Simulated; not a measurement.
Program: an electronic-structure code.

The input (input.yaml):

```yaml
crystal:
  lattice:
    - [6.157476, 0.0, 0.0]
    - [3.078738, 5.332531, 0.0]
    - [0.0, 0.0, 17.656003]
  atoms:
    - { symbol: Si, position: [0.1666667, 0.1666667, 0.0922318] }
    - { symbol: C, position: [0.0, 0.0, 0.056638] }
    - { symbol: Si, position: [0.1666667, 0.6666667, 0.0922318] }
    - { symbol: C, position: [0.0, 0.5, 0.056638] }
    - { symbol: Si, position: [0.6666667, 0.1666667, 0.0922318] }
    - { symbol: C, position: [0.5, 0.0, 0.056638] }
    - { symbol: Si, position: [0.6666667, 0.6666667, 0.0922318] }
    - { symbol: C, position: [0.5, 0.5, 0.056638] }
    - { symbol: Si, position: [0.83235561, 0.83371457, 0.2357213] }
    - { symbol: C, position: [0.66567781, 0.66715973, 0.20108044] }
    - { symbol: Si, position: [0.8323557, 0.33392718, 0.23572022] }
    - { symbol: C, position: [0.66292619, 0.16853582, 0.20248387] }
    - { symbol: Si, position: [0.33253558, 0.83373091, 0.23575293] }
    - { symbol: C, position: [0.16712925, 0.66434865, 0.20250623] }
    - { symbol: Si, position: [0.33238618, 0.33380652, 0.24030836] }
    - { symbol: C, position: [0.16713025, 0.16851973, 0.2025053] }
    - { symbol: Si, position: [0.50589327, 0.50704205, 0.38303058] }
    - { symbol: C, position: [0.33263243, 0.33368274, 0.3566833] }
    - { symbol: Si, position: [0.50589315, -0.01293937, 0.38303215] }
    - { symbol: C, position: [0.3304845, 0.83475579, 0.34215184] }
    - { symbol: Si, position: [-0.01407475, 0.5070351, 0.38296713] }
    - { symbol: C, position: [0.83347957, 0.33178161, 0.3420755] }
    - { symbol: Si, position: [-0.0008707, 0.00043266, 0.37735084] }
    - { symbol: C, position: [0.83347848, 0.83473417, 0.3420771] }
    - { symbol: Ge, position: [0.6661949, 0.66689663, 0.48591203] }
    - { symbol: H, position: [0.66670139, 0.66665735, 0.57352513] }
    - { symbol: H, position: [-0.00113228, 1.00056473, 0.46296421] }
basis:
  ecutwfc: 420.0
kpoints:
  mp_grid: { grid: [3, 3, 1] }
hamiltonian:
  xc: pbe
  pseudopotentials: { kind: paw, paw: { folder: soft_1 } }
scf:
  occupations: { method: gaussian, width: 0.1 }
  lower_state_search: "off"
  max_iter: 76
neb:
  images: 3
  f_tol: 0.05
  max_iterations: 8
  order_check: false
  max_displacement: 1.0
  optimiser: fire
  constraints: [{ sites: [0, 1, 2, 3, 4, 5, 6, 7] }]
  final_atoms:
    - { symbol: Si, position: [0.16666668, 0.16666666, 0.09223179] }
    - { symbol: C, position: [0.0, 0.0, 0.05663796] }
    - { symbol: Si, position: [0.1666667, 0.66666665, 0.09223179] }
    - { symbol: C, position: [2.0e-08, 0.49999999, 0.05663796] }
    - { symbol: Si, position: [0.6666667, 0.16666666, 0.09223179] }
    - { symbol: C, position: [0.50000002, 0.0, 0.05663796] }
    - { symbol: Si, position: [0.66666672, 0.66666665, 0.09223179] }
    - { symbol: C, position: [0.50000004, 0.49999999, 0.05663796] }
    - { symbol: Si, position: [0.83238129, 0.83457135, 0.23908426] }
    - { symbol: C, position: [0.67044307, 0.66534859, 0.20129693] }
    - { symbol: Si, position: [0.83236998, 0.33421067, 0.23907897] }
    - { symbol: C, position: [0.66587154, 0.167625, 0.20407704] }
    - { symbol: Si, position: [0.33252689, 0.83432489, 0.23017595] }
    - { symbol: C, position: [0.16357304, 0.66536054, 0.20130125] }
    - { symbol: Si, position: [0.33277338, 0.33420181, 0.23907688] }
    - { symbol: C, position: [0.1635557, 0.17224353, 0.20128899] }
    - { symbol: Si, position: [0.49075955, 0.51769472, 0.38026379] }
    - { symbol: C, position: [0.33244607, 0.33445409, 0.34981357] }
    - { symbol: Si, position: [0.49076018, -0.00708849, 0.38027362] }
    - { symbol: C, position: [0.33236107, 0.83452347, 0.33252019] }
    - { symbol: Si, position: [-0.00098225, 0.50119201, 0.38514557] }
    - { symbol: C, position: [0.83232416, 0.33446287, 0.34981444] }
    - { symbol: Si, position: [0.01554063, -0.00708445, 0.38026502] }
    - { symbol: C, position: [0.83230991, 0.83460051, 0.34981698] }
    - { symbol: Ge, position: [0.33230305, 0.83439322, 0.48389821] }
    - { symbol: H, position: [-0.00102118, 0.50125659, 0.47005582] }
```

Launched with:

```bash
$ dft run input.yaml --threads 2 --pin off --max-ram 5120MiB --backend cpu --events-out ev --progress --plain --runs-dir out
```

**Question.** Does this input run?

**Answer.** The program refused the input.

```
Error: invalid value for `neb.final_atoms`: lists 26 atoms but crystal.atoms has 27 — the final endpoint must contain the same atoms in the same order
```

Time and hardware: the PBE path search behind this (27 atoms in its input) lasted 0.02 s of wall time on 2 threads of Arm Neoverse V2. The host was shared with other jobs. The program was a development build.
